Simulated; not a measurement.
# MoS2: substituted relatives, part 3 of 3

What happens to the structure of MoS2 under Mo → Cr, S → O? Each swap replaces an element on all its sites; cell and atoms are relaxed again.

DFT PBE, scalar-relativistic, plane waves, PAW. The steps go on from the part before.

## (5) Full relaxation (CrO2)

File input.yaml:

```yaml
crystal:
  lattice:
    - [2.6208241862, 0.0, 0.0]
    - [-1.3104120931, 2.2697003241, 0.0]
    - [0.0, 0.0, 12.0605581484]
  atoms:
    - { symbol: Cr, position: [0.6666666667, 0.3333333333, 0.25] }
    - { symbol: Cr, position: [0.3333333333, 0.6666666667, 0.75] }
    - { symbol: O, position: [0.6666666667, 0.3333333333, 0.6541576198] }
    - { symbol: O, position: [0.3333333333, 0.6666666667, 0.3458423802] }
    - { symbol: O, position: [0.6666666667, 0.3333333333, 0.8458423802] }
    - { symbol: O, position: [0.3333333333, 0.6666666667, 0.1541576198] }
basis:
  ecutwfc: 420
kpoints:
  mp_grid: { grid: [18, 18, 4] }
hamiltonian:
  xc: pbe
scf:
  occupations: { method: gaussian, width: 0.02 }
output:
  forces: true
  stress: true
  eigenvalues: true
relax:
  adjacent_minimum: "off"
  f_tol: 0.01
  max_steps: 60
  cell: { stress_tol: 0.1 }
```

The run is started by

```bash
dft run input.yaml --threads 1 --pin off --max-ram 2560MiB --backend cpu --events-out ev --progress --plain --runs-dir out
```

What it wrote:

```text
Warning: RAYON_NUM_THREADS=1 ignored (pool sized by the plan → 1); use --threads N
Engine: dft, x86_64-unknown-linux-gnu
Pseudopotentials: kind: paw
Pseudopotential: Cr, paw, valence charge 14, recommended cutoff 420 eV (normal), Cr.paw
Pseudopotential: O, paw, valence charge 6, recommended cutoff 420 eV (normal), O.paw
Functional definition: PBE
  parameter kappa = 0.804
  parameter beta = 0.06672455060314922
  exchange = pbe_x(kappa = kappa, mu = beta*pi^2/3)
  correlation = pbe_c(beta = beta)
Crystal: 6 atoms, lattice volume = 71.742 Å³
Basis set: ecut = 420 eV, 1451 PW (Γ), exchange–correlation on 36×36×162 points (8 copies of the dense FFT grid, shifted against one another)
Bands: 32, of which v1, the nominal top of the filled ones, is band 26 counted from 1 (25 counted from 0)
Symmetry: 24 space group operations
Space group: P63/mmc (ITA 194), of the structure as read, at distance tolerance 4.2e-5 Å
k-points: 111 of 1296
Non-local potential: Cr, projectors of the file, l = 0: 3, l = 1: 2, l = 2: 3, l = 3: 1
Non-local potential: O, projectors of the file, l = 0: 2, l = 1: 2, l = 2: 1
PAW form: soft (Blöchl's): semilocal exchange-correlation on the pseudo side does not see the compensation charge
PAW one-centre angular grid: Cr, 590 points (default); XC on 64 Gauss nodes
PAW one-centre angular grid: O, 110 points (default); XC on 64 Gauss nodes
Initial density: superposition of atomic densities (neutral atoms: chi_scale 0, normalization atom), corrected by the library's trained network
Initial wavefunctions: pseudopotential atomic-orbital guess
Functional: x = pbe(κ = 0.804, μ = 0.2195149727645171), c = pbe(β = 0.06672455060314922)
SCF iter   1: F=—  HF=-9025.844927 eV  |F-HF|=—  |Δ(HF+E_count)|=         —  Δρ=2.59e-2  dr2=5.28e-1  ethr=1.77e-3  ⟨swp⟩=8.1  Hψ=16296  notcnv=0
preconditioner: auto → none  [insulator: Δε(μ)=0.255 eV  Ē_g=8.976 eV  σ=0.020 eV  W_gap=1.00  n_scr=8 (ndim 8)  ℏωp=26.3 eV  f_vac=0.285  D(μ)=0.00/eV (n_scr^D=0)  ε∞_Penn≈9.6]
SCF iter   2: F=—  HF=-9026.383883 eV  |F-HF|=—  |Δ(HF+E_count)|=   5.39e-1  Δρ=7.73e-2  dr2=4.83e0  ethr=1.02e-3  ⟨swp⟩=3.5  Hψ=8602  notcnv=0  defer=187  recentre
SCF iter   3: F=—  HF=-9025.798241 eV  |F-HF|=—  |Δ(HF+E_count)|=   5.86e-1  Δρ=8.77e-3  dr2=3.33e-2  ethr=1.02e-3  ⟨swp⟩=3.3  Hψ=7318  notcnv=0  defer=183
SCF iter   4: F=—  HF=-9025.799978 eV  |F-HF|=—  |Δ(HF+E_count)|=   1.74e-3  Δρ=3.02e-3  dr2=5.99e-3  ethr=6.41e-5  ⟨swp⟩=3.2  Hψ=6792  notcnv=0  defer=178
SCF iter   5: F=—  HF=-9025.799625 eV  |F-HF|=—  |Δ(HF+E_count)|=   3.52e-4  Δρ=1.48e-3  dr2=1.52e-3  ethr=1.15e-5  ⟨swp⟩=2.2  Hψ=5666  notcnv=0  defer=178
SCF iter   6: F=—  HF=-9025.799433 eV  |F-HF|=—  |Δ(HF+E_count)|=   1.92e-4  Δρ=4.53e-4  dr2=1.48e-4  ethr=2.93e-6  ⟨swp⟩=2.0  Hψ=4923  notcnv=0  defer=178
SCF iter   7: F=—  HF=-9025.799413 eV  |F-HF|=—  |Δ(HF+E_count)|=   2.04e-5  Δρ=8.67e-5  dr2=5.69e-6  ethr=2.84e-7  ⟨swp⟩=2.1  Hψ=4861  notcnv=0  defer=178
SCF iter   8: F=—  HF=-9025.799459 eV  |F-HF|=—  |Δ(HF+E_count)|=   4.60e-5  Δρ=1.17e-5  dr2=1.26e-7  ethr=1.09e-8  ⟨swp⟩=2.2  Hψ=5917  notcnv=0  defer=178
SCF iter   9: F=-9025.799459 eV  HF=-9025.799459 eV  |F-HF|=1.12e-8  |Δ(HF+E_count)|=   9.78e-9  Δρ=2.96e-6  dr2=1.23e-8  ethr=1.92e-10  ⟨swp⟩=9.0  Hψ=15100  notcnv=0
SCF 1 converged in 9 iterations: F = -9025.799459 eV  dr2 = 1.23e-8
relax step   1: F+E_penalty+E_count = -9025.79945873 eV  Δ(F+E_penalty+E_count) = +0.000e0 eV  max|allowed force component| = 7.394e-3 eV/Å  Δτ_max = 0.0000 Å  P = -0.029 GPa  Ω = 71.742 Å³  (9 SCF iters, dr2 threshold 1.00e-7 eV, accepted)
Initial density: handed on by an earlier stage of this run
Initial wavefunctions: pseudopotential atomic-orbital guess (no wavefunctions were taken with the density)
iter 1 solved again at ethr=1.13e-7 eV; its pass at ethr=3.10e-3 eV (dr2=5.87e-5 eV) is discarded
SCF iter   1: F=—  HF=-9025.799415 eV  |F-HF|=—  |Δ(HF+E_count)|=         —  Δρ=3.14e-6  dr2=1.09e-8  ethr=1.13e-7  ⟨swp⟩=4.2  Hψ=28026  notcnv=0
eigensolver tolerance schedule: the retry pair's looser diagonalisation over-reported the residual by 5409.46 of it (diagonalisation noise at 0.25 of the residual, at the tolerance the schedule requests for it); recorded, not acted on — ethr = c·dr2/N_el stays at c = 1.0e-1
preconditioner: auto → none  [insulator: Δε(μ)=0.314 eV  Ē_g=9.117 eV  σ=0.020 eV  W_gap=1.00  n_scr=8 (ndim 8)  ℏωp=26.3 eV  f_vac=0.282  D(μ)=0.00/eV (n_scr^D=0)  ε∞_Penn≈9.3]
SCF iter   2: F=—  HF=-9025.799459 eV  |F-HF|=—  |Δ(HF+E_count)|=   4.35e-5  Δρ=1.21e-5  dr2=1.15e-7  ethr=2.09e-11  ⟨swp⟩=3.5  Hψ=8983  notcnv=0
SCF iter   3: F=—  HF=-9025.799459 eV  |F-HF|=—  |Δ(HF+E_count)|=   1.25e-8  Δρ=1.01e-6  dr2=7.88e-10  ethr=2.09e-11  ⟨swp⟩=2.5  Hψ=6644  notcnv=0
SCF iter   4: F=—  HF=-9025.799459 eV  |F-HF|=—  |Δ(HF+E_count)|=  1.15e-10  Δρ=6.65e-7  dr2=2.46e-10  ethr=1.00e-12  ⟨swp⟩=6.6  Hψ=14962  notcnv=0
SCF iter   5: F=-9025.799459 eV  HF=-9025.799459 eV  |F-HF|=1.82e-12  |Δ(HF+E_count)|=  1.00e-10  Δρ=1.17e-7  dr2=4.68e-12  ethr=1.00e-12  ⟨swp⟩=5.0  Hψ=12966  notcnv=0
SCF 2 converged in 5 iterations: F = -9025.799459 eV  dr2 = 4.68e-12
relax step   2: F+E_penalty+E_count = -9025.79945874 eV  Δ(F+E_penalty+E_count) = -9.164e-9 eV  max|allowed force component| = 7.350e-3 eV/Å  Δτ_max = 0.0000 Å  P = -0.029 GPa  Ω = 71.742 Å³  stress off target by 5.61e-2 GPa  SCF on the basis re-selected at this cell (its energy is not comparable with the rows above)  (5 SCF iters)
basis re-selected at this cell: Δ(F+E_penalty+E_count) = -9.164e-9 eV, ΔP = -0.000 GPa vs the last step (what re-selecting the basis moved, of the pressure what is left beyond the Pulay correction that the steps carried, after the strain that the cell walked since its last selection, with what the two solves' SCF thresholds leave and, on support functions, any second-order correction that the steps lacked; it is no measure of the basis error at this ecutwfc). This SCF's stress stands 5.61e-2 GPa from its target on what of the cell is left free (relax.cell.stress_tol is 1.00e-1 GPa) and its largest allowed force component is 7.35e-3 eV/Å (relax.f_tol is 1.00e-2 eV/Å): within both
SCF converged after 5 iterations
Free energy (F): -9025.799459 eV
Harris-Foulkes:  -9025.799459 eV  (|F-HF|=1.82e-12)
Internal energy: -9025.799459 eV  (E = F + TS)
E sigma→0 (E₀):  -9025.799459 eV
Fermi energy:    7.210550 eV
--- Per-component energies (eV) ---
  E_band       = -730.014250
  E_kinetic    = 1381.298978
  E_local      = -8393.650698  (includes V_loc(G=0)·N_el)
  E_nonlocal   = 342.934502
  E_hartree    = 3641.149270
  E_xc         = -574.305080
  E_vxc        = -732.880213  (∫ρ·V_xc dr)
  E_paw        = -3014.730116  (= ΣΔE_a)
  E_vpaw       = -610.025885  (= ΣTr[D̂ρ^β])
  E_aug_tail   = 0.010640  (compensation charges beyond the density's cutoff)
  E_ewald      = -2408.506954
  E_smearing   = -0.000000  (= −TS)
  E_closure    = -0.000000  (closes the sum)
  Σ components = -9025.799459   (vs F -9025.799459, Δ=0.00e0)
--- Forces (eV/Å), atoms counted from 1 ---
  atom   1  Cr    -0.00000000    -0.00000000     0.00000000
  atom   2  Cr    -0.00000000     0.00000000     0.00000000
  atom   3  O     -0.00000000     0.00000000    -0.00735020
  atom   4  O      0.00000000    -0.00000000     0.00735020
  atom   5  O     -0.00000000     0.00000000     0.00735020
  atom   6  O      0.00000000    -0.00000000    -0.00735020
  max |Σ_I F_I| component: 3.01e-17 eV/Å
--- Stress (GPa, compression-positive) ---
       -0.056051       0.000000       0.000000
        0.000000      -0.056051       0.000000
        0.000000       0.000000       0.025103
  P = ⅓ Tr σ = -0.0290 GPa (-0.290 kbar)
--- Band table (eV; the first three rows and the last of 111) ---
  k-point 0: bands = ["-66.0294", "-66.0294", "-37.3208", "-37.3208", "-37.1175", "-37.1175", "-37.1175", "-37.1175", "-13.5345", "-13.5248", "-11.7769", "-11.7602", "-0.1156", "0.0153", "2.3507", "2.3507", "2.3513", "2.3513", "3.7011", "3.7011", "3.7023", "3.7023", "4.1759", "4.5478", "6.8877", "7.0551", "8.6117", "8.6117", "8.6136", "8.6136", "8.6714", "8.6714"]
  k-point 1: bands = ["-66.0294", "-66.0294", "-37.3208", "-37.3208", "-37.1175", "-37.1175", "-37.1175", "-37.1175", "-13.5331", "-13.5263", "-11.7744", "-11.7626", "-0.0975", "-0.0047", "2.3508", "2.3508", "2.3513", "2.3513", "3.7015", "3.7015", "3.7021", "3.7021", "4.2282", "4.4911", "6.9154", "7.0336", "8.6120", "8.6120", "8.6134", "8.6134", "8.6716", "8.6716"]
  k-point 2: bands = ["-66.0294", "-66.0294", "-37.3208", "-37.3208", "-37.1175", "-37.1175", "-37.1175", "-37.1175", "-13.5297", "-13.5297", "-11.7685", "-11.7685", "-0.0516", "-0.0516", "2.3513", "2.3513", "2.3513", "2.3513", "3.7021", "3.7021", "3.7021", "3.7021", "4.3576", "4.3576", "6.9779", "6.9779", "8.6130", "8.6130", "8.6130", "8.6130", "8.6720", "8.6720"]
  k-point 110: bands = ["-65.9203", "-65.9203", "-37.5754", "-37.5754", "-37.4926", "-37.4926", "-37.1736", "-37.1736", "-11.7694", "-11.7694", "-11.2898", "-11.2898", "-0.0269", "-0.0269", "1.4328", "1.4328", "1.4708", "1.4708", "1.8827", "1.8827", "2.9932", "2.9932", "3.9823", "3.9823", "5.7513", "5.7513", "7.3695", "7.3695", "9.1840", "9.1840", "9.6604", "9.6604"]
--- Relaxed structure (1 steps of the walk, 1 accepted, 1 SCFs on fresh bases) ---
  F+E_penalty+E_count = -9025.79945874 eV   max|allowed force component| = 7.350e-3 eV/Å   (the final SCF, on the basis selected at the relaxed cell)
  cell:  # Å, volume = 71.7421 Å³
    - [2.620824186198916, 0.0, 0.0]
    - [-1.310412093099458, 2.269700324100939, 0.0]
    - [0.0, 0.0, 12.0605581484]
  atoms:
    - { symbol: Cr, position: [0.6666666666666665, 0.33333333333333326, 0.24999999999999994] }
    - { symbol: Cr, position: [0.33333333333333326, 0.6666666666666665, 0.7499999999999999] }
    - { symbol: O, position: [0.6666666666666665, 0.33333333333333326, 0.6541576197999999] }
    - { symbol: O, position: [0.33333333333333326, 0.6666666666666665, 0.34584238019999997] }
    - { symbol: O, position: [0.6666666666666665, 0.33333333333333326, 0.8458423801999998] }
    - { symbol: O, position: [0.33333333333333326, 0.6666666666666665, 0.15415761979999998] }
```

Run time: 29 s. Hardware: 1 thread of Oxide Virtual Turin-like (Zen 5), shared host; peak memory 0.52 GiB.

The steps of the relaxation:

```
step  E - E(step 1) (eV/cell)  largest force component (eV/Å)  pressure (GPa)  volume (Å³)
   1                   0.0000                          0.0074           -0.03        71.74
   2                   0.0000                          0.0073           -0.03        71.74
```

Step 1 is the start. Step 2 repeats the geometry before it on a plane-wave basis chosen anew for that cell, so its energy need not be comparable with the rows above.

|  | before | after | change |
| --- | --- | --- | --- |
| a (Å) | 2.621 | 2.621 | 0.0 % |
| b (Å) | 2.621 | 2.621 | 0.0 % |
| c (Å) | 12.061 | 12.061 | 0.0 % |
| volume (Å³/atom) | 11.96 | 11.96 | 0.0 % |
| shortest distance (Å) | 1.904 | 1.904 | 0.0 % |
| space group (0.01 Å) | P6_3/mmc | P6_3/mmc | same |

Forces and stress were held to the start's 24 operations: a distortion of lower symmetry was not tested.

## (6) Seeking the band edges (CrO2)

input.yaml, as its differences from that of step 5:

```diff
@@ -16,2 +16,3 @@
   mp_grid: { grid: [18, 18, 4] }
+  band_path: { path: [VBM, CBM], npoints: 2 }
 hamiltonian:
@@ -24,6 +25,7 @@
   eigenvalues: true
-relax:
-  adjacent_minimum: "off"
-  f_tol: 0.01
-  max_steps: 60
-  cell: { stress_tol: 0.1 }
+checkpoint:
+  read: start.run
+  write: ck
+  compress: false
+  write_wavefunctions: false
+  write_every: 100000
```

The run is started by

```bash
dft run input.yaml --threads 1 --pin off --max-ram 2560MiB --backend cpu --events-out ev --progress --plain --runs-dir out
```

What it wrote, shortened:

```text
[...]
SCF converged after 2 iterations
Free energy (F): -9025.799459 eV
[...]
E sigma→0 (E₀):  -9025.799459 eV
Fermi energy:    7.210532 eV
[...]
--- Forces (eV/Å), atoms counted from 1 ---
  atom   1  Cr    -0.00000000    -0.00000000     0.00000000
  atom   2  Cr     0.00000000     0.00000000     0.00000000
  atom   3  O      0.00000000     0.00000000    -0.00732851
  atom   4  O     -0.00000000    -0.00000000     0.00732851
  atom   5  O      0.00000000     0.00000000     0.00732851
  atom   6  O     -0.00000000    -0.00000000    -0.00732851
[...]
--- Stress (GPa, compression-positive) ---
       -0.056168       0.000000       0.000000
       -0.000000      -0.056168       0.000000
        0.000000       0.000000       0.024906
  P = ⅓ Tr σ = -0.0291 GPa (-0.291 kbar)
--- Band table (eV; the first three rows and the last of 111) ---
[...]
```

Run time: 10 s. Hardware: 1 thread of Oxide Virtual Turin-like (Zen 5), shared host; peak memory 0.5 GiB.

start.run is the saved state of the run that this one goes on from.

The edges found: valence top at (0.000, 0.000, 0.000), conduction bottom at (0.333, 0.333, 0.396), gap 0.314 eV.

## (7) The crystals compared

Lengths are those of the vectors of the cell that was run:

```tsv
swap	formula	volume (Å³/atom)	a (Å)	b (Å)	c (Å)	gap (eV)	space group	ΔH_f (eV/atom)
none	MoS2	21.68	3.185	3.185	14.808	1.45 i	P6_3/mmc (194)	-0.893
Mo → Cr, S → O	CrO2	11.96	2.621	2.621	12.061	0.31 i	P6_3/mmc (194)	-1.738
```

Lengths are those of the computed cell. Gaps are Kohn-Sham gaps over the whole zone (d direct, i indirect). Formation energies count from the elements' standard states in the same functional (gases as molecules), at zero temperature and without zero-point motion.

## (8) Summary of results

What follows sums up all 3 parts.

```
             quantity                                           value
Mo → Cr, S → O (CrO2)  11.96 Å³/atom, gap 0.31 eV, ΔH_f -1.74 eV/atom
```

Mo → Cr, S → O changes the volume per atom by -44.9 %. Both keep a gap; it moves in CrO2, from 1.45 to 0.31 eV. CrO2 has the lowest formation energy in this structure (-1.74 eV/atom). A negative value alone does not show stability: other structures and competing compounds were not computed. Some runs ended without the moments they were started with. Layers here are held mostly by dispersion, which this level lacks, so their spacing and the stiffness across them are unreliable there.
